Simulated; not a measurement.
# MgRe3: a listed cell, distorted in several ways, part 2 of 2

Aim: see how energy, forces, stress and gap of MgRe3 answer to moves of single atoms, further strains and shifts, swapped elements. Nothing is relaxed unless a step says so.

DFT PBE, scalar-relativistic, plane waves, PAW. Earlier steps stand in the parts before.

**5. Substitution of an element, cell strained: Mg → Sr, first probe**

Against the listed cell: Sr takes all sites of Mg, and lengths are scaled by 1.055 as a first guess of the size; strain xx, yy, zz, yz, xz, xy = +1.1, +1.1, +1.1, +0.0, +0.0, +0.0 %.

File input.yaml:

```yaml
crystal:
  lattice:
    - [0.0, 3.3205727144, 3.3205727144]
    - [3.3205727144, 0.0, 3.3205727144]
    - [3.3205727144, 3.3205727144, 0.0]
  atoms:
    - { symbol: Sr, position: [0.0, 0.0, 0.0] }
    - { symbol: Re, position: [0.25, 0.25, 0.25] }
    - { symbol: Re, position: [0.5, 0.5, 0.5] }
    - { symbol: Re, position: [0.75, 0.75, 0.75] }
basis:
  ecutwfc: 420
kpoints:
  mp_grid: { grid: [6, 6, 6] }
hamiltonian:
  xc: pbe
scf:
  occupations: { method: gaussian, width: 0.1 }
output:
  forces: true
  stress: true
  eigenvalues: true
```

The run is started by

```console
$ dft run input.yaml --threads 1 --pin off --max-ram 1331MiB --backend cpu --events-out ev --progress --plain --runs-dir out
```

What it wrote:

```text
Warning: RAYON_NUM_THREADS=1 ignored (pool sized by the plan → 1); use --threads N
Engine: dft, x86_64-unknown-linux-gnu
Pseudopotentials: kind: paw
Pseudopotential: Sr, paw, valence charge 10, recommended cutoff 420 eV (normal), Sr.paw
Pseudopotential: Re, paw, valence charge 15, recommended cutoff 420 eV (normal), Re.paw
Functional definition: PBE
  parameter kappa = 0.804
  parameter beta = 0.06672455060314922
  exchange = pbe_x(kappa = kappa, mu = beta*pi^2/3)
  correlation = pbe_c(beta = beta)
Crystal: 4 atoms, lattice volume = 73.227 Å³
Basis set: ecut = 420 eV, 1459 PW (Γ), exchange–correlation on 64×64×64 points (8 copies of the dense FFT grid, shifted against one another)
Bands: 33, of which v1, the nominal top of the filled ones, is band 28 counted from 1 (27 counted from 0)
Symmetry: 48 space group operations
Space group: Fm-3m (ITA 225), of the structure as read, at distance tolerance 4.2e-5 Å
k-points: 16 of 216
Non-local potential: Sr, projectors of the file, l = 0: 3, l = 1: 2, l = 2: 2
Non-local potential: Re, projectors of the file, l = 0: 3, l = 1: 2, l = 2: 2, l = 3: 1
PAW form: soft (Blöchl's): semilocal exchange-correlation on the pseudo side does not see the compensation charge
PAW one-centre angular grid: Sr, 110 points (default); XC on 64 Gauss nodes
PAW one-centre angular grid: Re, 590 points (default); XC on 64 Gauss nodes
Initial density: superposition of atomic densities (neutral atoms: chi_scale 0, normalization atom), corrected by the library's trained network
Initial wavefunctions: pseudopotential atomic-orbital guess
Functional: x = pbe(κ = 0.804, μ = 0.2195149727645171), c = pbe(β = 0.06672455060314922)
SCF iter   1: F=—  HF=-36144.053949 eV  |F-HF|=—  |Δ(HF+E_count)|=         —  Δρ=7.17e-3  dr2=1.84e-2  ethr=1.77e-3  ⟨swp⟩=6.3  Hψ=2217  notcnv=0
preconditioner: auto → Kerker (q_TF=auto, 2.601 Å⁻¹)  [metal: Δε(μ)=0.015 eV  Ē_g=6.632 eV  σ=0.100 eV  W_gap=0.08  n_scr=14 (ndim 8)  ℏωp=23.4 eV  f_vac=0.000  D(μ)=1.91/eV (n_scr^D=14)]
SCF iter   2: F=—  HF=-36144.053776 eV  |F-HF|=—  |Δ(HF+E_count)|=   1.73e-4  Δρ=4.08e-3  dr2=5.48e-3  ethr=3.35e-5  ⟨swp⟩=1.9  Hψ=773  notcnv=0
SCF iter   3: F=—  HF=-36144.053148 eV  |F-HF|=—  |Δ(HF+E_count)|=   6.28e-4  Δρ=4.00e-4  dr2=9.30e-5  ethr=9.97e-6  ⟨swp⟩=2.0  Hψ=676  notcnv=0
SCF iter   4: F=—  HF=-36144.053165 eV  |F-HF|=—  |Δ(HF+E_count)|=   1.68e-5  Δρ=1.11e-4  dr2=1.17e-5  ethr=1.69e-7  ⟨swp⟩=2.9  Hψ=918  notcnv=0
SCF iter   5: F=—  HF=-36144.053163 eV  |F-HF|=—  |Δ(HF+E_count)|=   1.95e-6  Δρ=2.67e-5  dr2=2.83e-7  ethr=2.13e-8  ⟨swp⟩=2.0  Hψ=744  notcnv=0
SCF iter   6: F=-36144.053163 eV  HF=-36144.053163 eV  |F-HF|=5.51e-9  |Δ(HF+E_count)|=   4.88e-8  Δρ=7.32e-6  dr2=2.48e-8  ethr=1.82e-10  ⟨swp⟩=9.0  Hψ=2301  notcnv=0
SCF 1 converged in 6 iterations: F = -36144.053163 eV  dr2 = 2.48e-8
SCF converged after 6 iterations
Free energy (F): -36144.053163 eV
Harris-Foulkes:  -36144.053163 eV  (|F-HF|=5.51e-9)
Internal energy: -36144.043494 eV  (E = F + TS)
E sigma→0 (E₀):  -36144.048328 eV
Entropy (-TS):   -0.009669 eV (-2.417 meV/atom)
Fermi energy:    18.081752 eV
--- Per-component energies (eV) ---
  E_band       = -454.705165
  E_kinetic    = 1856.430299
  E_local      = -3395.306399  (includes V_loc(G=0)·N_el)
  E_nonlocal   = 355.517452
  E_hartree    = 1133.106849
  E_xc         = -1379.136653
  E_vxc        = -1066.783843  (∫ρ·V_xc dr)
  E_paw        = -28672.322394  (= ΣΔE_a)
  E_vpaw       = -470.776200  (= ΣTr[D̂ρ^β])
  E_aug_tail   = -0.000209  (compensation charges beyond the density's cutoff)
  E_ewald      = -6042.332441
  E_smearing   = -0.009669  (= −TS)
  E_closure    = -0.000000  (closes the sum)
  Σ components = -36144.053163   (vs F -36144.053163, Δ=0.00e0)
--- Forces (eV/Å), atoms counted from 1 ---
  atom   1  Sr    -0.00000000     0.00000000     0.00000000
  atom   2  Re    -0.00000000    -0.00000000    -0.00000000
  atom   3  Re     0.00000000    -0.00000000    -0.00000000
  atom   4  Re    -0.00000000    -0.00000000    -0.00000000
  max |Σ_I F_I| component: 5.55e-17 eV/Å
--- Stress (GPa, compression-positive) ---
      -10.219407       0.000000      -0.000000
        0.000000     -10.219407       0.000000
        0.000000      -0.000000     -10.219407
  P = ⅓ Tr σ = -10.2194 GPa (-102.194 kbar)
--- Band table (eV; the first three rows and the last of 16) ---
  k-point 0: bands = ["-62.1033", "-61.6889", "-61.6830", "-23.9474", "-23.9474", "-23.9474", "-23.6012", "-23.6012", "-23.6012", "-23.4730", "-23.4730", "-23.4730", "-15.2563", "2.2834", "2.2834", "2.2834", "10.6475", "13.7491", "13.7491", "15.7227", "15.7227", "15.7227", "16.2976", "16.2976", "16.2976", "18.0900", "18.0900", "18.0900", "19.2896", "19.2896", "19.8355", "19.8355", "22.8598"]
  k-point 1: bands = ["-62.1029", "-61.6887", "-61.6836", "-23.9539", "-23.9539", "-23.9493", "-23.5923", "-23.5923", "-23.5803", "-23.4944", "-23.4754", "-23.4754", "-15.2502", "2.2429", "2.2832", "2.2832", "11.1276", "14.0287", "14.0287", "15.1370", "15.5646", "15.5646", "16.2738", "16.3727", "16.3727", "17.8864", "17.8864", "18.2171", "19.2121", "19.2121", "19.8674", "19.8674", "21.3081"]
  k-point 2: bands = ["-62.1021", "-61.6881", "-61.6850", "-23.9661", "-23.9661", "-23.9477", "-23.5746", "-23.5746", "-23.5506", "-23.5308", "-23.4809", "-23.4809", "-15.2385", "2.1740", "2.2832", "2.2832", "12.3079", "14.7471", "14.7471", "14.7572", "15.4299", "15.4488", "15.4488", "16.3190", "16.3190", "17.2064", "17.2064", "17.8385", "19.1665", "19.1665", "19.9390", "19.9390", "19.9871"]
  k-point 15: bands = ["-62.1012", "-61.6877", "-61.6863", "-24.0052", "-23.9773", "-23.9241", "-23.6185", "-23.5170", "-23.5131", "-23.5128", "-23.5053", "-23.5033", "-15.2273", "2.1725", "2.2678", "2.3025", "13.3705", "13.4756", "14.2903", "15.0464", "15.4927", "15.5550", "16.1293", "16.5554", "16.6941", "17.4848", "17.6767", "17.6809", "19.2048", "19.2660", "19.5912", "19.9610", "20.2253"]
```

Wall time 1.8 s (1 thread of an x86-64 CPU, shared host); peak memory 0.4 GiB.

**6. Substitution of an element, cell strained: Mg → Sr**

Changes to input.yaml since step 5:

```diff
@@ -13,3 +13,3 @@
 kpoints:
-  mp_grid: { grid: [6, 6, 6] }
+  mp_grid: { grid: [12, 12, 12] }
 hamiltonian:
```

The run is started by

```console
$ dft run input.yaml --threads 1 --pin off --max-ram 1331MiB --backend cpu --events-out ev --progress --plain --runs-dir out
```

What it wrote:

```text
Warning: RAYON_NUM_THREADS=1 ignored (pool sized by the plan → 1); use --threads N
[... 9 set-up lines as earlier in the session ...]
Crystal: 4 atoms, lattice volume = 73.227 Å³
Basis set: ecut = 420 eV, 1459 PW (Γ), exchange–correlation on 64×64×64 points (8 copies of the dense FFT grid, shifted against one another)
Bands: 33, of which v1, the nominal top of the filled ones, is band 28 counted from 1 (27 counted from 0)
[... 2 set-up lines as earlier in the session ...]
k-points: 72 of 1728
[... 8 set-up lines as earlier in the session ...]
SCF iter   1: F=—  HF=-36144.036718 eV  |F-HF|=—  |Δ(HF+E_count)|=         —  Δρ=7.27e-3  dr2=1.66e-2  ethr=1.77e-3  ⟨swp⟩=6.4  Hψ=9998  notcnv=0
preconditioner: auto → Kerker (q_TF=auto, 2.601 Å⁻¹)  [metal: Δε(μ)=0.018 eV  Ē_g=6.635 eV  σ=0.100 eV  W_gap=0.10  n_scr=14 (ndim 8)  ℏωp=23.4 eV  f_vac=0.000  D(μ)=2.39/eV (n_scr^D=14)]
SCF iter   2: F=—  HF=-36144.037081 eV  |F-HF|=—  |Δ(HF+E_count)|=   3.63e-4  Δρ=4.18e-3  dr2=5.32e-3  ethr=3.01e-5  ⟨swp⟩=2.0  Hψ=3652  notcnv=0
SCF iter   3: F=—  HF=-36144.036488 eV  |F-HF|=—  |Δ(HF+E_count)|=   5.93e-4  Δρ=3.72e-4  dr2=7.43e-5  ethr=9.67e-6  ⟨swp⟩=2.0  Hψ=3041  notcnv=0
SCF iter   4: F=—  HF=-36144.036511 eV  |F-HF|=—  |Δ(HF+E_count)|=   2.27e-5  Δρ=1.14e-4  dr2=1.10e-5  ethr=1.35e-7  ⟨swp⟩=2.9  Hψ=4141  notcnv=0
SCF iter   5: F=—  HF=-36144.036509 eV  |F-HF|=—  |Δ(HF+E_count)|=   1.35e-6  Δρ=2.52e-5  dr2=3.14e-7  ethr=2.01e-8  ⟨swp⟩=2.0  Hψ=3332  notcnv=0
SCF iter   6: F=-36144.036510 eV  HF=-36144.036510 eV  |F-HF|=8.00e-9  |Δ(HF+E_count)|=   2.66e-8  Δρ=7.48e-6  dr2=2.83e-8  ethr=1.82e-10  ⟨swp⟩=9.1  Hψ=10578  notcnv=0
SCF 1 converged in 6 iterations: F = -36144.036510 eV  dr2 = 2.83e-8
SCF converged after 6 iterations
Free energy (F): -36144.036510 eV
Harris-Foulkes:  -36144.036510 eV  (|F-HF|=8.00e-9)
Internal energy: -36144.024534 eV  (E = F + TS)
E sigma→0 (E₀):  -36144.030522 eV
Entropy (-TS):   -0.011976 eV (-2.994 meV/atom)
Fermi energy:    18.119402 eV
--- Per-component energies (eV) ---
  E_band       = -454.615991
  E_kinetic    = 1856.481246
  E_local      = -3395.433433  (includes V_loc(G=0)·N_el)
  E_nonlocal   = 355.555616
  E_hartree    = 1133.190799
  E_xc         = -1379.152323
  E_vxc        = -1066.802320  (∫ρ·V_xc dr)
  E_paw        = -28672.333788  (= ΣΔE_a)
  E_vpaw       = -470.798288  (= ΣTr[D̂ρ^β])
  E_aug_tail   = -0.000208  (compensation charges beyond the density's cutoff)
  E_ewald      = -6042.332441
  E_smearing   = -0.011976  (= −TS)
  E_closure    = -0.000000  (closes the sum)
  Σ components = -36144.036510   (vs F -36144.036510, Δ=0.00e0)
--- Forces (eV/Å), atoms counted from 1 ---
  atom   1  Sr    -0.00000000     0.00000000    -0.00000000
  atom   2  Re    -0.00000000    -0.00000000    -0.00000000
  atom   3  Re     0.00000000     0.00000000     0.00000000
  atom   4  Re    -0.00000000    -0.00000000     0.00000000
  max |Σ_I F_I| component: 2.78e-17 eV/Å
--- Stress (GPa, compression-positive) ---
      -10.080948      -0.000000      -0.000000
       -0.000000     -10.080948       0.000000
        0.000000       0.000000     -10.080948
  P = ⅓ Tr σ = -10.0809 GPa (-100.809 kbar)
--- Band table (eV; the first three rows and the last of 72) ---
  k-point 0: bands = ["-62.1098", "-61.6818", "-61.6760", "-23.9520", "-23.9520", "-23.9520", "-23.5946", "-23.5946", "-23.5946", "-23.4678", "-23.4678", "-23.4678", "-15.2583", "2.2815", "2.2815", "2.2815", "10.6479", "13.7498", "13.7498", "15.7214", "15.7214", "15.7214", "16.3006", "16.3006", "16.3006", "18.0934", "18.0934", "18.0934", "19.2880", "19.2880", "19.8404", "19.8404", "22.8622"]
  k-point 1: bands = ["-62.1097", "-61.6818", "-61.6761", "-23.9537", "-23.9537", "-23.9527", "-23.5922", "-23.5922", "-23.5889", "-23.4735", "-23.4684", "-23.4684", "-15.2566", "2.2702", "2.2814", "2.2814", "10.7727", "13.8213", "13.8213", "15.5169", "15.6695", "15.6695", "16.3307", "16.3307", "16.3316", "18.0483", "18.0483", "18.1349", "19.2604", "19.2604", "19.8491", "19.8491", "22.5017"]
  k-point 2: bands = ["-62.1095", "-61.6817", "-61.6765", "-23.9583", "-23.9583", "-23.9538", "-23.5858", "-23.5858", "-23.5740", "-23.4891", "-23.4703", "-23.4703", "-15.2522", "2.2410", "2.2813", "2.2813", "11.1279", "14.0294", "14.0294", "15.1371", "15.5641", "15.5641", "16.2756", "16.3752", "16.3752", "17.8896", "17.8896", "18.2208", "19.2110", "19.2110", "19.8714", "19.8714", "21.3076"]
  k-point 71: bands = ["-62.1078", "-61.6799", "-61.6799", "-24.0091", "-23.9555", "-23.9555", "-23.6089", "-23.5084", "-23.5082", "-23.5037", "-23.5029", "-23.5029", "-15.2292", "2.2179", "2.2179", "2.2960", "13.4272", "13.8670", "13.8670", "14.9805", "15.5774", "16.0149", "16.0149", "16.7847", "16.7847", "16.9223", "17.2591", "17.6095", "19.2597", "19.2597", "19.4118", "19.8687", "20.4753"]
```

It took 7.8 s on 1 thread of an x86-64 CPU, shared host; peak memory 0.44 GiB.

**7. Summary of results**

What follows sums up all 2 parts.

```
step                                                case  energy (meV/atom)  pressure (GPa)  largest force (eV/Å)  gap on the mesh (eV)
   2                      a distortion of lower symmetry               +0.0            -4.0                  0.00                  0.00
   3                             a single atom displaced              +26.3             0.2                  1.61                  0.00
   4                             a single atom displaced            timeout                                                            
   6  substitution of an element, cell strained: Mg → Sr                n/a           -10.1                  0.00                  0.00
```

Energies are counted from step 2, with the smearing taken to zero. Other atoms or functionals have another zero of energy (n/a). A gap of 0.00 means none on the mesh at this level.

In words: Among the distorted cells of the listed formula and level the largest force, 1.61 eV/Å, acts on Mg1 in step 3. The distorted cells of the listed formula and level show no gap on the mesh. The runs treat Re without spin-orbit coupling.
